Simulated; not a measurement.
**MgH2: one candidate structure**

Where does MgH2 go from the start given, structure listed in a database for this formula (Pca2_1, No. 29)?

Method: DFT PBE, scalar-relativistic, plane waves, PAW.

## (1) The system as given

It takes space group Pca2_1 (No. 29, orthorhombic). Conventional cell: a = 4.864 Å, b = 4.646 Å, c = 4.739 Å, α = 90.00°, β = 90.00°, γ = 90.00°. Around Mg (site symmetry 1) lie 7 H at 1.89 to 2.19 Å. Around H (site symmetry 1) lie 4 Mg at 1.94 to 2.19 Å. H (site symmetry 1) is surrounded by 3 Mg at 1.89 to 2.05 Å.

As a file:

```cif
data_structure
_symmetry_space_group_name_H-M 'P 1'
_symmetry_Int_Tables_number 1
_cell_length_a 4.8638
_cell_length_b 4.6460
_cell_length_c 4.7387
_cell_angle_alpha 90.000
_cell_angle_beta 90.000
_cell_angle_gamma 90.000
_cell_volume 107.08
loop_
_atom_site_label
_atom_site_type_symbol
_atom_site_fract_x
_atom_site_fract_y
_atom_site_fract_z
_atom_site_occupancy
Mg1 Mg 0.97039 0.73607 0.74844 1
Mg2 Mg 0.47039 0.26393 0.74844 1
Mg3 Mg 0.52961 0.73607 0.24844 1
Mg4 Mg 0.02961 0.26393 0.24844 1
H1 H 0.24279 0.55397 0.02882 1
H2 H 0.37978 0.09363 0.36114 1
H3 H 0.25721 0.55397 0.52882 1
H4 H 0.62022 0.90637 0.86114 1
H5 H 0.12022 0.09363 0.86114 1
H6 H 0.75721 0.44603 0.52882 1
H7 H 0.74279 0.44603 0.02882 1
H8 H 0.87978 0.90637 0.36114 1
```

## (2) Quick check of gap, pressure and forces

input.yaml

```yaml
crystal:
  lattice:
    - [4.86375152, 0.0, 0.0]
    - [0.0, 4.64600823, 0.0]
    - [0.0, 0.0, 4.73867255]
  atoms:
    - { symbol: Mg, position: [0.97038885, 0.73606758, 0.74844114] }
    - { symbol: Mg, position: [0.47038885, 0.26393242, 0.74844114] }
    - { symbol: Mg, position: [0.52961115, 0.73606758, 0.24844114] }
    - { symbol: Mg, position: [0.02961115, 0.26393242, 0.24844114] }
    - { symbol: H, position: [0.24279368, 0.55397354, 0.02881875] }
    - { symbol: H, position: [0.37977886, 0.09363131, 0.36114111] }
    - { symbol: H, position: [0.25720632, 0.55397354, 0.52881875] }
    - { symbol: H, position: [0.62022114, 0.90636869, 0.86114111] }
    - { symbol: H, position: [0.12022114, 0.09363131, 0.86114111] }
    - { symbol: H, position: [0.75720632, 0.44602646, 0.52881875] }
    - { symbol: H, position: [0.74279368, 0.44602646, 0.02881875] }
    - { symbol: H, position: [0.87977886, 0.90636869, 0.36114111] }
basis:
  ecutwfc: 420
kpoints:
  mp_grid: { grid: [4, 4, 4] }
hamiltonian:
  xc: pbe
scf:
  occupations: { method: gaussian, width: 0.1 }
  lower_state_search: "off"
output:
  forces: true
  stress: true
  eigenvalues: true
```

Run with:

```sh
> dft run input.yaml --threads 1 --pin off --max-ram 2560MiB --backend cpu --events-out ev --progress --plain --runs-dir out
```

Log, shortened:

```text
[...]
SCF converged after 6 iterations
Free energy (F): -7823.877231 eV
[...]
E sigma→0 (E₀):  -7823.877231 eV
Fermi energy:    5.337897 eV
[...]
--- Forces (eV/Å), atoms counted from 1 ---
  atom   1  Mg    -0.00313021    -0.05977034     0.01280251
  atom   2  Mg    -0.00313021     0.05977034     0.01280251
  atom   3  Mg     0.00313021    -0.05977034     0.01280251
  atom   4  Mg     0.00313021     0.05977034     0.01280251
  atom   5  H      0.01166664     0.01839707    -0.01374546
  atom   6  H      0.01551219     0.03446835     0.00094143
  atom   7  H     -0.01166664     0.01839707    -0.01374546
  atom   8  H     -0.01551219    -0.03446835     0.00094143
[...]
--- Stress (GPa, compression-positive) ---
        1.400680       0.000000       0.000000
        0.000000       1.059266       0.000000
        0.000000       0.000000       1.365471
  P = ⅓ Tr σ = 1.2751 GPa (12.751 kbar)
--- Band table (eV; the first three rows and the last of 27) ---
[...]
```

Wall time 5.7 s (1 thread of Arm Neoverse V2, shared host); peak memory 0.32 GiB.

From the probe: pressure 1.3 GPa, largest force 0.06 eV/Å, gap on this mesh 2.32 eV. By this gap the next run takes a mesh of 6×6×6 and a smearing of 0.02 eV.

## (3) Full relaxation

Changes to input.yaml since step 2:

```diff
@@ -21,3 +21,3 @@
 kpoints:
-  mp_grid: { grid: [4, 4, 4] }
+  mp_grid: { grid: [6, 6, 6] }
 hamiltonian:
@@ -25,4 +25,3 @@
 scf:
-  occupations: { method: gaussian, width: 0.1 }
-  lower_state_search: "off"
+  occupations: { method: gaussian, width: 0.02 }
 output:
@@ -31 +30,6 @@
   eigenvalues: true
+relax:
+  adjacent_minimum: "off"
+  f_tol: 0.01
+  max_steps: 80
+  cell: { stress_tol: 0.05 }
```

Run with:

```sh
> dft run input.yaml --threads 1 --pin off --max-ram 2560MiB --backend cpu --events-out ev --progress --plain --runs-dir out
```

Log:

```text
Warning: RAYON_NUM_THREADS=1 ignored (pool sized by the plan → 1); use --threads N
Engine: dft, aarch64-unknown-linux-gnu
Pseudopotentials: kind: paw
Pseudopotential: Mg, paw, valence charge 10, recommended cutoff 420 eV (normal), Mg.paw
Pseudopotential: H, paw, valence charge 1, recommended cutoff 420 eV (normal), H.paw
Functional definition: PBE
  parameter kappa = 0.804
  parameter beta = 0.06672455060314922
  exchange = pbe_x(kappa = kappa, mu = beta*pi^2/3)
  correlation = pbe_c(beta = beta)
Crystal: 12 atoms, lattice volume = 107.080 Å³
Basis set: ecut = 420 eV, 2085 PW (Γ), exchange–correlation on 72×64×64 points (8 copies of the dense FFT grid, shifted against one another)
Bands: 36, of which v1, the nominal top of the filled ones, is band 24 counted from 1 (23 counted from 0)
Symmetry: 4 space group operations
Space group: Pca21 (ITA 29), of the structure as read, at distance tolerance 4.7e-5 Å
k-points: 64 of 216 (time reversal used)
Non-local potential: Mg, projectors of the file, l = 0: 3, l = 1: 2, l = 2: 1
Non-local potential: H, projectors of the file, l = 0: 2, l = 1: 1
PAW form: soft (Blöchl's): semilocal exchange-correlation on the pseudo side does not see the compensation charge
PAW one-centre angular grid: Mg, 110 points (default); XC on 64 Gauss nodes
PAW one-centre angular grid: H, 110 points (default); XC on 64 Gauss nodes
Initial density: superposition of atomic densities (neutral atoms: chi_scale 0, normalization atom), corrected by the library's trained network
Initial wavefunctions: pseudopotential atomic-orbital guess
Functional: x = pbe(κ = 0.804, μ = 0.2195149727645171), c = pbe(β = 0.06672455060314922)
SCF iter   1: F=—  HF=-7823.879739 eV  |F-HF|=—  |Δ(HF+E_count)|=         —  Δρ=3.03e-3  dr2=9.51e-3  ethr=1.77e-3  ⟨swp⟩=6.7  Hψ=11271  notcnv=0  defer=70
preconditioner: auto → Resta (q_TF=auto, 2.387 Å⁻¹)  ε∞=2.9  [insulator: Δε(μ)=2.376 eV  Ē_g=10.414 eV  σ=0.020 eV  W_gap=1.00  n_scr=26 (ndim 8)  ℏωp=14.4 eV  f_vac=0.000  D(μ)=0.00/eV (n_scr^D=0)  ε∞_Penn≈2.9]
SCF iter   2: F=—  HF=-7823.877227 eV  |F-HF|=—  |Δ(HF+E_count)|=   2.51e-3  Δρ=1.46e-3  dr2=2.44e-3  ethr=1.98e-5  ⟨swp⟩=2.0  Hψ=3302  notcnv=0  defer=387
SCF iter   3: F=—  HF=-7823.876747 eV  |F-HF|=—  |Δ(HF+E_count)|=   4.80e-4  Δρ=1.75e-4  dr2=2.60e-5  ethr=5.09e-6  ⟨swp⟩=2.0  Hψ=2810  notcnv=0  defer=387
SCF iter   4: F=—  HF=-7823.876792 eV  |F-HF|=—  |Δ(HF+E_count)|=   4.50e-5  Δρ=2.14e-5  dr2=4.62e-7  ethr=5.42e-8  ⟨swp⟩=2.0  Hψ=2429  notcnv=0  defer=387
iter 5 did not close the SCF: its close was put off for the readings that it lacked (scf_convergence_deferred on its scf_iter line)
SCF iter   5: F=-7823.876793 eV  HF=-7823.876793 eV  |F-HF|=2.32e-9  |Δ(HF+E_count)|=   1.79e-7  Δρ=4.91e-6  dr2=1.62e-8  ethr=9.62e-10  ⟨swp⟩=2.3  Hψ=3110  notcnv=0  defer=387
SCF iter   6: F=-7823.876793 eV  HF=-7823.876793 eV  |F-HF|=1.54e-10  |Δ(HF+E_count)|=   6.39e-9  Δρ=1.46e-6  dr2=1.54e-9  ethr=3.38e-11  ⟨swp⟩=6.4  Hψ=10260  notcnv=0
SCF 1 converged in 6 iterations: F = -7823.876793 eV  dr2 = 1.54e-9
relax step   1: F+E_penalty+E_count = -7823.87679265 eV  Δ(F+E_penalty+E_count) = +0.000e0 eV  max|allowed force component| = 5.865e-2 eV/Å  Δτ_max = 0.0000 Å  P = +1.278 GPa  Ω = 107.080 Å³  (6 SCF iters, dr2 threshold 1.00e-7 eV, accepted)
Crystal: 12 atoms, lattice volume = 109.703 Å³
Basis set: ecut = 420 eV, 2143 PW (Γ), exchange–correlation on 72×64×64 points (8 copies of the dense FFT grid, shifted against one another)
Initial density: handed on by an earlier stage of this run
Initial wavefunctions: those handed on with the density
iter 1 solved again at ethr=2.05e-5 eV; its pass at ethr=3.10e-3 eV (dr2=9.83e-3 eV) is discarded
SCF iter   1: F=—  HF=-7823.886267 eV  |F-HF|=—  |Δ(HF+E_count)|=         —  Δρ=3.37e-3  dr2=9.85e-3  ethr=2.05e-5  ⟨swp⟩=2.7  Hψ=11074  notcnv=0
preconditioner: auto → Resta (q_TF=auto, 2.377 Å⁻¹)  ε∞=2.9  [insulator: Δε(μ)=2.352 eV  Ē_g=10.233 eV  σ=0.020 eV  W_gap=1.00  n_scr=26 (ndim 8)  ℏωp=14.2 eV  f_vac=0.000  D(μ)=0.00/eV (n_scr^D=0)  ε∞_Penn≈2.9]
SCF iter   2: F=—  HF=-7823.884517 eV  |F-HF|=—  |Δ(HF+E_count)|=   1.75e-3  Δρ=1.77e-3  dr2=2.95e-3  ethr=2.05e-5  ⟨swp⟩=1.9  Hψ=2596  notcnv=0
SCF iter   3: F=—  HF=-7823.883950 eV  |F-HF|=—  |Δ(HF+E_count)|=   5.67e-4  Δρ=1.62e-4  dr2=1.88e-5  ethr=6.14e-6  ⟨swp⟩=2.0  Hψ=3389  notcnv=0
SCF iter   4: F=—  HF=-7823.884058 eV  |F-HF|=—  |Δ(HF+E_count)|=   1.07e-4  Δρ=2.21e-5  dr2=4.47e-7  ethr=2.50e-9  ⟨swp⟩=7.5  Hψ=11228  notcnv=0
SCF iter   5: F=-7823.884058 eV  HF=-7823.884058 eV  |F-HF|=1.14e-8  |Δ(HF+E_count)|=   2.23e-7  Δρ=6.57e-6  dr2=3.25e-8  ethr=9.31e-10  ⟨swp⟩=2.0  Hψ=6653  notcnv=0
SCF 2 converged in 5 iterations: F = -7823.884058 eV  dr2 = 3.25e-8
relax step   2: F+E_penalty+E_count = -7823.88405781 eV  Δ(F+E_penalty+E_count) = -7.265e-3 eV  max|allowed force component| = 3.069e-2 eV/Å  Δτ_max = 0.0195 Å  P = -0.266 GPa  Ω = 109.703 Å³  energy of the carried Pulay correction = -2.314e-3 eV  (5 SCF iters, dr2 threshold 1.20e-6 eV, accepted)
Crystal: 12 atoms, lattice volume = 109.357 Å³
Basis set: ecut = 420 eV, 2121 PW (Γ), exchange–correlation on 72×64×64 points (8 copies of the dense FFT grid, shifted against one another)
iter 1 solved again at ethr=3.99e-6 eV; its pass at ethr=3.10e-3 eV (dr2=1.92e-3 eV) is discarded
SCF iter   1: F=—  HF=-7823.886579 eV  |F-HF|=—  |Δ(HF+E_count)|=         —  Δρ=1.40e-3  dr2=1.86e-3  ethr=3.99e-6  ⟨swp⟩=2.7  Hψ=11277  notcnv=0
preconditioner: auto → Resta (q_TF=auto, 2.378 Å⁻¹)  ε∞=2.9  [insulator: Δε(μ)=2.334 eV  Ē_g=10.266 eV  σ=0.020 eV  W_gap=1.00  n_scr=26 (ndim 8)  ℏωp=14.2 eV  f_vac=0.000  D(μ)=0.00/eV (n_scr^D=0)  ε∞_Penn≈2.9]
SCF iter   2: F=—  HF=-7823.886243 eV  |F-HF|=—  |Δ(HF+E_count)|=   3.36e-4  Δρ=7.37e-4  dr2=5.30e-4  ethr=3.87e-6  ⟨swp⟩=1.0  Hψ=2304  notcnv=0
SCF iter   3: F=—  HF=-7823.886114 eV  |F-HF|=—  |Δ(HF+E_count)|=   1.29e-4  Δρ=4.81e-5  dr2=2.64e-6  ethr=1.10e-6  ⟨swp⟩=2.0  Hψ=2603  notcnv=0
SCF iter   4: F=—  HF=-7823.886182 eV  |F-HF|=—  |Δ(HF+E_count)|=   6.78e-5  Δρ=9.43e-6  dr2=6.22e-8  ethr=1.04e-9  ⟨swp⟩=7.0  Hψ=10891  notcnv=0
SCF iter   5: F=-7823.886182 eV  HF=-7823.886182 eV  |F-HF|=6.62e-10  |Δ(HF+E_count)|=   5.32e-8  Δρ=2.12e-6  dr2=2.54e-9  ethr=1.30e-10  ⟨swp⟩=2.0  Hψ=6344  notcnv=0
SCF 3 converged in 5 iterations: F = -7823.886182 eV  dr2 = 2.54e-9
relax step   3: F+E_penalty+E_count = -7823.88618216 eV  Δ(F+E_penalty+E_count) = -2.124e-3 eV  max|allowed force component| = 1.618e-2 eV/Å  Δτ_max = 0.0126 Å  P = -0.069 GPa  Ω = 109.357 Å³  energy of the carried Pulay correction = -2.012e-3 eV  (5 SCF iters, dr2 threshold 4.99e-7 eV, accepted)
[... from here on, the SCF cycles and remarks between the steps are left out ...]
relax step   4: F+E_penalty+E_count = -7823.88817740 eV  Δ(F+E_penalty+E_count) = -1.995e-3 eV  max|allowed force component| = 2.941e-2 eV/Å  Δτ_max = 0.0253 Å  P = -0.095 GPa  Ω = 109.580 Å³  energy of the carried Pulay correction = -2.206e-3 eV  (5 SCF iters, dr2 threshold 7.22e-8 eV, accepted)
relax step   5: F+E_penalty+E_count = -7823.88988422 eV  Δ(F+E_penalty+E_count) = -1.707e-3 eV  max|allowed force component| = 2.914e-2 eV/Å  Δτ_max = 0.0084 Å  P = +0.028 GPa  Ω = 109.372 Å³  energy of the carried Pulay correction = -2.025e-3 eV  (5 SCF iters, dr2 threshold 7.42e-8 eV, accepted)
relax step   6: F+E_penalty+E_count = -7823.89832007 eV  Δ(F+E_penalty+E_count) = -8.436e-3 eV  max|allowed force component| = 3.739e-2 eV/Å  Δτ_max = 0.0467 Å  P = +0.193 GPa  Ω = 109.335 Å³  energy of the carried Pulay correction = -1.992e-3 eV  (5 SCF iters, dr2 threshold 5.31e-8 eV, accepted)
relax step   7: F+E_penalty+E_count = -7823.94334161 eV  Δ(F+E_penalty+E_count) = -4.502e-2 eV  max|allowed force component| = 1.930e-1 eV/Å  Δτ_max = 0.2000 Å  P = +1.408 GPa  Ω = 110.066 Å³  energy of the carried Pulay correction = -2.629e-3 eV  (6 SCF iters, dr2 threshold 6.16e-7 eV, accepted)
relax step   8: F+E_penalty+E_count = -7824.01954985 eV  Δ(F+E_penalty+E_count) = -7.621e-2 eV  max|allowed force component| = 4.149e-1 eV/Å  Δτ_max = 0.1951 Å  P = +1.730 GPa  Ω = 114.223 Å³  energy of the carried Pulay correction = -6.171e-3 eV  (5 SCF iters, dr2 threshold 1.20e-6 eV, accepted)
relax step   9: F+E_penalty+E_count = -7824.21021974 eV  Δ(F+E_penalty+E_count) = -1.907e-1 eV  max|allowed force component| = 1.968e-1 eV/Å  Δτ_max = 0.1261 Å  P = -0.624 GPa  Ω = 121.655 Å³  energy of the carried Pulay correction = -1.218e-2 eV  (5 SCF iters, dr2 threshold 1.20e-6 eV, accepted)
relax step  10: F+E_penalty+E_count = -7824.33887389 eV  Δ(F+E_penalty+E_count) = -1.287e-1 eV  max|allowed force component| = 7.786e-2 eV/Å  Δτ_max = 0.1363 Å  P = +0.528 GPa  Ω = 119.560 Å³  energy of the carried Pulay correction = -1.053e-2 eV  (5 SCF iters, dr2 threshold 1.20e-6 eV, accepted)
relax step  11: F+E_penalty+E_count = -7824.34391778 eV  Δ(F+E_penalty+E_count) = -5.044e-3 eV  max|allowed force component| = 6.722e-3 eV/Å  Δτ_max = 0.0267 Å  P = +0.023 GPa  Ω = 120.376 Å³  energy of the carried Pulay correction = -1.118e-2 eV  (4 SCF iters, dr2 threshold 9.85e-7 eV, accepted)
relax step  12: F+E_penalty+E_count = -7824.34398886 eV  Δ(F+E_penalty+E_count) = -7.108e-5 eV  max|allowed force component| = 4.131e-4 eV/Å  Δτ_max = 0.0022 Å  P = +0.005 GPa  Ω = 120.461 Å³  energy of the carried Pulay correction = -1.124e-2 eV  (5 SCF iters, dr2 threshold 2.03e-8 eV, accepted)
relax step  13: F+E_penalty+E_count = -7824.36554172 eV  Δ(F+E_penalty+E_count) = -2.155e-2 eV  max|allowed force component| = 8.050e-4 eV/Å  Δτ_max = 0.0000 Å  P = +0.140 GPa  Ω = 120.461 Å³  stress off target by 2.84e-1 GPa  SCF on the basis re-selected at this cell (its energy is not comparable with the rows above)  (6 SCF iters)
relax step  14: F+E_penalty+E_count = -7824.36566995 eV  Δ(F+E_penalty+E_count) = -1.282e-4 eV  max|allowed force component| = 1.118e-3 eV/Å  Δτ_max = 0.0027 Å  P = +0.008 GPa  Ω = 120.804 Å³  energy of the carried Pulay correction = -2.809e-4 eV  (4 SCF iters, dr2 threshold 2.02e-7 eV, accepted)
iter 1 solved again at ethr=1.45e-8 eV; its pass at ethr=3.10e-3 eV (dr2=6.96e-6 eV) is discarded
SCF iter   1: F=—  HF=-7824.365810 eV  |F-HF|=—  |Δ(HF+E_count)|=         —  Δρ=7.63e-5  dr2=1.95e-7  ethr=1.45e-8  ⟨swp⟩=4.2  Hψ=18096  notcnv=0
preconditioner: auto → Resta (q_TF=auto, 2.339 Å⁻¹)  ε∞=2.8  [insulator: Δε(μ)=3.645 eV  Ē_g=10.026 eV  σ=0.020 eV  W_gap=1.00  n_scr=28 (ndim 8)  ℏωp=13.5 eV  f_vac=0.000  D(μ)=0.00/eV (n_scr^D=0)  ε∞_Penn≈2.8]
SCF iter   2: F=—  HF=-7824.365918 eV  |F-HF|=—  |Δ(HF+E_count)|=   1.08e-4  Δρ=3.84e-5  dr2=4.78e-8  ethr=4.06e-10  ⟨swp⟩=2.9  Hψ=3809  notcnv=0
SCF iter   3: F=—  HF=-7824.365948 eV  |F-HF|=—  |Δ(HF+E_count)|=   2.92e-5  Δρ=1.98e-6  dr2=7.35e-10  ethr=9.95e-11  ⟨swp⟩=2.0  Hψ=2816  notcnv=0
SCF iter   4: F=-7824.365948 eV  HF=-7824.365948 eV  |F-HF|=1.61e-9  |Δ(HF+E_count)|=   6.69e-8  Δρ=3.67e-7  dr2=1.07e-10  ethr=1.00e-12  ⟨swp⟩=5.5  Hψ=7126  notcnv=0
SCF 15 converged in 4 iterations: F = -7824.365948 eV  dr2 = 1.07e-10
relax step  15: F+E_penalty+E_count = -7824.36594769 eV  Δ(F+E_penalty+E_count) = -2.777e-4 eV  max|allowed force component| = 1.127e-3 eV/Å  Δτ_max = 0.0000 Å  P = +0.008 GPa  Ω = 120.804 Å³  stress off target by 2.74e-2 GPa  SCF on the basis re-selected at this cell (its energy is not comparable with the rows above)  (4 SCF iters)
basis re-selected at this cell: Δ(F+E_penalty+E_count) = -2.777e-4 eV, ΔP = +0.000 GPa vs the last step (what re-selecting the basis moved, of the pressure what is left beyond the Pulay correction that the steps carried, after the strain that the cell walked since its last selection, with what the two solves' SCF thresholds leave and, on support functions, any second-order correction that the steps lacked; it is no measure of the basis error at this ecutwfc). This SCF's stress stands 2.74e-2 GPa from its target on what of the cell is left free (relax.cell.stress_tol is 5.00e-2 GPa) and its largest allowed force component is 1.13e-3 eV/Å (relax.f_tol is 1.00e-2 eV/Å): within both
SCF converged after 4 iterations
Free energy (F): -7824.365948 eV
Harris-Foulkes:  -7824.365948 eV  (|F-HF|=1.61e-9)
Internal energy: -7824.365948 eV  (E = F + TS)
E sigma→0 (E₀):  -7824.365948 eV
Fermi energy:    3.939676 eV
--- Per-component energies (eV) ---
  E_band       = -1498.234755
  E_kinetic    = 415.792732
  E_local      = -6856.954649  (includes V_loc(G=0)·N_el)
  E_nonlocal   = 392.006410
  E_hartree    = 2456.474032
  E_xc         = -190.167356
  E_vxc        = -245.453170  (∫ρ·V_xc dr)
  E_paw        = -1173.391855  (= ΣΔE_a)
  E_vpaw       = -116.564347  (= ΣTr[D̂ρ^β])
  E_aug_tail   = -0.010054  (compensation charges beyond the density's cutoff)
  E_ewald      = -2868.115209
  E_smearing   = -0.000000  (= −TS)
  E_closure    = -0.000000  (closes the sum)
  Σ components = -7824.365948   (vs F -7824.365948, Δ=0.00e0)
--- Forces (eV/Å), atoms counted from 1 ---
  atom   1  Mg     0.00046827     0.00011088     0.00023283
  atom   2  Mg     0.00046827    -0.00011088     0.00023283
  atom   3  Mg    -0.00046827     0.00011088     0.00023283
  atom   4  Mg    -0.00046827    -0.00011088     0.00023283
  atom   5  H      0.00092891    -0.00013009     0.00034039
  atom   6  H      0.00112749     0.00016988    -0.00057331
  atom   7  H     -0.00092891    -0.00013009     0.00034039
  atom   8  H     -0.00112749    -0.00016988    -0.00057331
  atom   9  H     -0.00112749     0.00016988    -0.00057331
  atom  10  H     -0.00092891     0.00013009     0.00034039
  atom  11  H      0.00092891     0.00013009     0.00034039
  atom  12  H      0.00112749    -0.00016988    -0.00057331
  max |Σ_I F_I| component: 3.65e-7 eV/Å
--- Stress (GPa, compression-positive) ---
        0.027407       0.000000       0.000000
        0.000000      -0.007574       0.000000
        0.000000       0.000000       0.004964
  P = ⅓ Tr σ = 0.0083 GPa (0.083 kbar)
--- Band table (eV; the first three rows and the last of 64) ---
  k-point 0: bands = ["-71.6383", "-71.6372", "-71.6360", "-71.6358", "-38.4033", "-38.4013", "-38.3968", "-38.3963", "-38.3949", "-38.3945", "-38.3882", "-38.3882", "-38.3866", "-38.3862", "-38.3796", "-38.3753", "-4.5560", "-0.7887", "-0.3194", "-0.0020", "0.2836", "1.2543", "1.8848", "2.1174", "5.9205", "6.5856", "7.9785", "8.6252", "8.8107", "9.1351", "9.2202", "9.8868", "10.9210", "11.3400", "11.6640", "11.9719"]
  k-point 1: bands = ["-71.6381", "-71.6372", "-71.6361", "-71.6360", "-38.4037", "-38.4004", "-38.3988", "-38.3967", "-38.3957", "-38.3913", "-38.3884", "-38.3881", "-38.3867", "-38.3852", "-38.3796", "-38.3765", "-4.3990", "-1.0426", "-0.6796", "0.0668", "0.3951", "1.5991", "1.7281", "2.0220", "6.0873", "6.8218", "7.4353", "7.8170", "9.1772", "9.8793", "10.0114", "10.1031", "10.2366", "11.0456", "11.6574", "11.9148"]
  k-point 2: bands = ["-71.6377", "-71.6369", "-71.6365", "-71.6363", "-38.4044", "-38.4022", "-38.3986", "-38.3966", "-38.3941", "-38.3898", "-38.3895", "-38.3882", "-38.3858", "-38.3828", "-38.3797", "-38.3796", "-3.9335", "-2.1754", "-0.3782", "0.1713", "0.7136", "1.4336", "1.5985", "1.7528", "6.5789", "7.0480", "7.1708", "7.9594", "8.4929", "9.5962", "9.8727", "10.3326", "11.0859", "11.6049", "12.6579", "12.8517"]
  k-point 63: bands = ["-71.6368", "-71.6368", "-71.6368", "-71.6368", "-38.4022", "-38.4022", "-38.4022", "-38.4022", "-38.3893", "-38.3893", "-38.3893", "-38.3893", "-38.3814", "-38.3814", "-38.3814", "-38.3814", "-1.0532", "-1.0532", "-1.0532", "-1.0532", "-0.1998", "-0.1998", "-0.1998", "-0.1998", "9.0584", "9.0584", "9.0584", "9.0584", "9.7015", "9.7015", "9.7015", "9.7015", "13.1982", "13.1982", "13.1982", "13.1982"]
--- Relaxed structure (13 steps of the walk, 13 accepted, 2 SCFs on fresh bases) ---
  F+E_penalty+E_count = -7824.36594769 eV   max|allowed force component| = 1.127e-3 eV/Å   (the final SCF, on the basis selected at the relaxed cell)
  cell:  # Å, volume = 120.8036 Å³
    - [5.440544746574912, 0.0, 0.0]
    - [0.0, 4.506214499698881, 0.0]
    - [0.0, 0.0, 4.927486877372703]
  atoms:
    - { symbol: Mg, position: [0.9169384647734296, 0.7500028397815173, 0.7127850295661368] }
    - { symbol: Mg, position: [0.4169384647734297, 0.2499971602184832, 0.7127850295661368] }
    - { symbol: Mg, position: [0.5830615352265704, 0.7500028397815173, 0.21278502956613662] }
    - { symbol: Mg, position: [0.08306153522657046, 0.2499971602184832, 0.21278502956613662] }
    - { symbol: H, position: [0.35964120430857416, 0.4781794738313561, 0.043145115192851725] }
    - { symbol: H, position: [0.3596045883080734, 0.021775260274232055, 0.38247085524101165] }
    - { symbol: H, position: [0.14035879569142592, 0.4781794738313561, 0.5431451151928517] }
    - { symbol: H, position: [0.6403954116919265, 0.9782247397257683, 0.8824708552410117] }
    - { symbol: H, position: [0.14039541169192657, 0.021775260274232055, 0.8824708552410117] }
    - { symbol: H, position: [0.640358795691426, 0.5218205261686439, 0.5431451151928517] }
    - { symbol: H, position: [0.859641204308574, 0.5218205261686439, 0.043145115192851725] }
    - { symbol: H, position: [0.8596045883080736, 0.9782247397257683, 0.38247085524101165] }
```

Wall time 4.4 min (1 thread of Arm Neoverse V2, shared host); peak memory 0.47 GiB.

Step by step:

| step | E - E(step 1) (eV/cell) | largest force component (eV/Å) | pressure (GPa) | volume (Å³) |
| --- | --- | --- | --- | --- |
| 1 | 0.0000 | 0.0587 | 1.28 | 107.08 |
| 2 | -0.0073 | 0.0307 | -0.27 | 109.70 |
| 3 | -0.0094 | 0.0162 | -0.07 | 109.36 |
| 4 | -0.0114 | 0.0294 | -0.09 | 109.58 |
| 5 | -0.0131 | 0.0291 | 0.03 | 109.37 |
| 6 | -0.0215 | 0.0374 | 0.19 | 109.33 |
| 7 | -0.0665 | 0.1930 | 1.41 | 110.07 |
| 8 | -0.1428 | 0.4149 | 1.73 | 114.22 |
| 9 | -0.3334 | 0.1968 | -0.62 | 121.65 |
| 10 | -0.4621 | 0.0779 | 0.53 | 119.56 |
| 11 | -0.4671 | 0.0067 | 0.02 | 120.38 |
| 12 | -0.4672 | 0.0004 | 0.01 | 120.46 |
| 13 | -0.4887 | 0.0008 | 0.14 | 120.46 |
| 14 | -0.4889 | 0.0011 | 0.01 | 120.80 |
| 15 | -0.4892 | 0.0011 | 0.01 | 120.80 |

Step 1 is the start. Steps 13, 15 each repeat the geometry before them on a plane-wave basis chosen anew, so the energy can jump there without any move.

|  | before | after | change |
| --- | --- | --- | --- |
| a (Å) | 4.864 | 5.441 | +11.9 % |
| b (Å) | 4.646 | 4.506 | -3.0 % |
| c (Å) | 4.739 | 4.927 | +4.0 % |
| volume (Å³/atom) | 8.92 | 10.07 | +12.8 % |
| shortest distance (Å) | 1.891 | 1.917 | +1.4 % |
| space group (0.01 Å) | Pca2_1 | Pbcn | changed |

[end of part 1 of 2]
